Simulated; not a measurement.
**Ge2Sb2Te5: Y on a Sb site**

What does Y on a Sb site do to the electrons of Ge2Sb2Te5 (Cm host)? The defect is relaxed in a supercell and its densities are compared with the perfect crystal's.

Method: DFT PBE, scalar-relativistic, plane waves, PAW.

### 1 The system as given

It takes space group Cm (No. 8, monoclinic). The conventional cell has a = 13.678 Å, b = 6.132 Å, c = 9.672 Å, α = 90.00°, β = 134.93°, γ = 90.00°. Around Ge (site symmetry m) lie 6 Te at 2.85 to 3.20 Å. Ge (site symmetry m) has 6 Te at 2.82 to 3.19 Å in its first shell of neighbours. Sb (site symmetry m) is surrounded by 6 Te at 2.98 to 3.20 Å. Sb (site symmetry m) is surrounded by 6 Te at 2.95 to 3.19 Å. Around Te (site symmetry m) lie 3 Sb at 2.98 to 3.07 Å and 2 Ge at 3.05 to 3.20 Å. Te (site symmetry m) has 2 Ge at 2.95 to 3.00 Å and 2 Sb at 3.02 to 3.06 Å in its first shell of neighbours. Around Te (site symmetry m) lie 3 Ge at 2.82 to 3.07 Å and 2 Sb at 3.14 to 3.19 Å. Around Te (site symmetry m) lie 2 Sb at 2.95 to 3.20 Å and 3 Ge at 3.07 to 3.08 Å. Only part of the 9 independent sites is listed.

As a file:

```xyz
36
Lattice="6.8473 0.0000 6.8476 -6.8310 6.1320 6.8476 -6.8310 -6.1320 6.8476" Properties=species:S:1:pos:R:3 pbc="T T T"
Ge   -6.9346    0.0000   13.7708
Ge   -0.1036    0.0000    6.9232
Ge   -0.0955    3.0660   13.7708
Ge   -0.0955   -3.0660   13.7708
Ge  -11.0565    0.0000   14.9814
Ge   -4.2255    0.0000    8.1338
Ge   -4.2173    3.0660   14.9814
Ge   -4.2173   -3.0660   14.9814
Sb   -1.3207    0.0000    2.8579
Sb   -8.1517    0.0000    9.7055
Sb   -1.3126   -3.0660    9.7055
Sb   -1.3126    3.0660    9.7055
Sb   -5.3520   -3.0660   10.8731
Sb   -5.3520    3.0660   10.8731
Sb    1.4871    0.0000   10.8731
Sb   -5.3439    0.0000   17.7207
Te    1.3919    0.0000    4.0888
Te   -5.4391    0.0000   10.9364
Te    1.4000   -3.0660   10.9364
Te    1.4000    3.0660   10.9364
Te   -9.5379    0.0000   12.3928
Te   -2.7069    0.0000    5.5452
Te   -2.6988    3.0660   12.3928
Te   -2.6988   -3.0660   12.3928
Te  -13.5921    0.0000   13.7393
Te   -6.7611    0.0000    6.8917
Te   -6.7529    3.0660   13.7393
Te   -6.7529   -3.0660   13.7393
Te   -4.1316    3.0660    8.1905
Te   -4.1316   -3.0660    8.1905
Te   -4.1234    0.0000   15.0381
Te    2.7076    0.0000    8.1905
Te   -8.1753    3.0660    9.4938
Te   -8.1753   -3.0660    9.4938
Te   -8.1672    0.0000   16.3414
Te   -1.3362    0.0000    9.4938
```

The runs take a perfect supercell of 36 atoms; the defect goes to fractional position (0.112, 0.153, 0.153).

### 2 The perfect supercell

Contents of input.yaml:

```yaml
crystal:
  lattice:
    - [6.847295, 0.0, 6.847609]
    - [-6.830977, 6.132012, 6.847609]
    - [-6.830977, -6.132012, 6.847609]
  atoms:
    - { symbol: Ge, position: [0.497343, 0.756851, 0.756851] }
    - { symbol: Ge, position: [0.497343, 0.256851, 0.256851] }
    - { symbol: Ge, position: [0.997343, 0.756851, 0.256851] }
    - { symbol: Ge, position: [0.997343, 0.256851, 0.756851] }
    - { symbol: Ge, position: [0.284287, 0.951771, 0.951771] }
    - { symbol: Ge, position: [0.284287, 0.451771, 0.451771] }
    - { symbol: Ge, position: [0.784287, 0.951771, 0.451771] }
    - { symbol: Ge, position: [0.784287, 0.451771, 0.951771] }
    - { symbol: Sb, position: [0.11187, 0.152741, 0.152741] }
    - { symbol: Sb, position: [0.11187, 0.652741, 0.652741] }
    - { symbol: Sb, position: [0.61187, 0.152741, 0.652741] }
    - { symbol: Sb, position: [0.61187, 0.652741, 0.152741] }
    - { symbol: Sb, position: [0.401708, 0.343082, 0.843082] }
    - { symbol: Sb, position: [0.401708, 0.843082, 0.343082] }
    - { symbol: Sb, position: [0.901708, 0.343082, 0.343082] }
    - { symbol: Sb, position: [0.901708, 0.843082, 0.843082] }
    - { symbol: Te, position: [0.399959, 0.098579, 0.098579] }
    - { symbol: Te, position: [0.399959, 0.598579, 0.598579] }
    - { symbol: Te, position: [0.899959, 0.098579, 0.598579] }
    - { symbol: Te, position: [0.899959, 0.598579, 0.098579] }
    - { symbol: Te, position: [0.206519, 0.801642, 0.801642] }
    - { symbol: Te, position: [0.206519, 0.301642, 0.301642] }
    - { symbol: Te, position: [0.706519, 0.801642, 0.301642] }
    - { symbol: Te, position: [0.706519, 0.301642, 0.801642] }
    - { symbol: Te, position: [0.008324, 0.999056, 0.999056] }
    - { symbol: Te, position: [0.008324, 0.499056, 0.499056] }
    - { symbol: Te, position: [0.508324, 0.999056, 0.499056] }
    - { symbol: Te, position: [0.508324, 0.499056, 0.999056] }
    - { symbol: Te, position: [0.295288, 0.700412, 0.200412] }
    - { symbol: Te, position: [0.295288, 0.200412, 0.700412] }
    - { symbol: Te, position: [0.795288, 0.700412, 0.700412] }
    - { symbol: Te, position: [0.795288, 0.200412, 0.200412] }
    - { symbol: Te, position: [0.094702, 0.895866, 0.395866] }
    - { symbol: Te, position: [0.094702, 0.395866, 0.895866] }
    - { symbol: Te, position: [0.594702, 0.895866, 0.895866] }
    - { symbol: Te, position: [0.594702, 0.395866, 0.395866] }
basis:
  ecutwfc: 420
  fft_grid_basis: typed
kpoints:
  mp_grid: { grid: [1, 1, 1] }
hamiltonian:
  xc: pbe
  pseudopotentials: { kind: paw }
scf:
  occupations: { method: gaussian, width: 0.05 }
output:
  forces: true
  stress: false
  eigenvalues: true
  bader: false
  write_density: true
  volumetric_format: npy
```

Command:

```bash
> dft run input.yaml --threads 8 --pin off --max-ram 16384MiB --backend cpu --events-out ev --progress --plain --runs-dir out
```

Log (excerpt; [...] marks lines left out):

```text
Warning: RAYON_NUM_THREADS=8 ignored (pool sized by the plan → 8); use --threads N
[...]
Pseudopotentials: kind: paw
Pseudopotential: Ge, paw, valence charge 14, recommended cutoff 420 eV (normal), Ge.paw
Pseudopotential: Sb, paw, valence charge 15, recommended cutoff 420 eV (normal), Sb.paw
Pseudopotential: Te, paw, valence charge 16, recommended cutoff 420 eV (normal), Te.paw
Functional definition: PBE
[...]
Crystal: 36 atoms, lattice volume = 1148.691 Å³
Basis set: ecut = 420 eV, 22449 PW (Γ), exchange–correlation on 144×160×160 points (8 copies of the dense FFT grid, shifted against one another)
Bands: 332, of which v1, the nominal top of the filled ones, is band 276 counted from 1 (275 counted from 0)
[...]
SCF converged after 10 iterations
Free energy (F): -225834.754709 eV
[...]
E sigma→0 (E₀):  -225834.754664 eV
Entropy (-TS):   -0.000090 eV (-0.002 meV/atom)
Fermi energy:    8.173293 eV
[...]
--- Forces (eV/Å), atoms counted from 1 ---
  atom   1  Ge    -0.09860534    -0.00000000     0.44143435
  atom   2  Ge    -0.09860534    -0.00000000     0.44143435
  atom   3  Ge    -0.09860534    -0.00000000     0.44143435
  atom   4  Ge    -0.09860534    -0.00000000     0.44143435
  atom   5  Ge    -0.07472760    -0.00000000     0.08806460
  atom   6  Ge    -0.07472760    -0.00000000     0.08806460
  atom   7  Ge    -0.07472760    -0.00000000     0.08806460
  atom   8  Ge    -0.07472760    -0.00000000     0.08806460
[...]
--- Band table (eV) ---
[...]
```

It took 5.2 s on 8 threads of Arm Neoverse V2, shared host; peak memory 1.5 GiB.

[end of part 1 of 4]
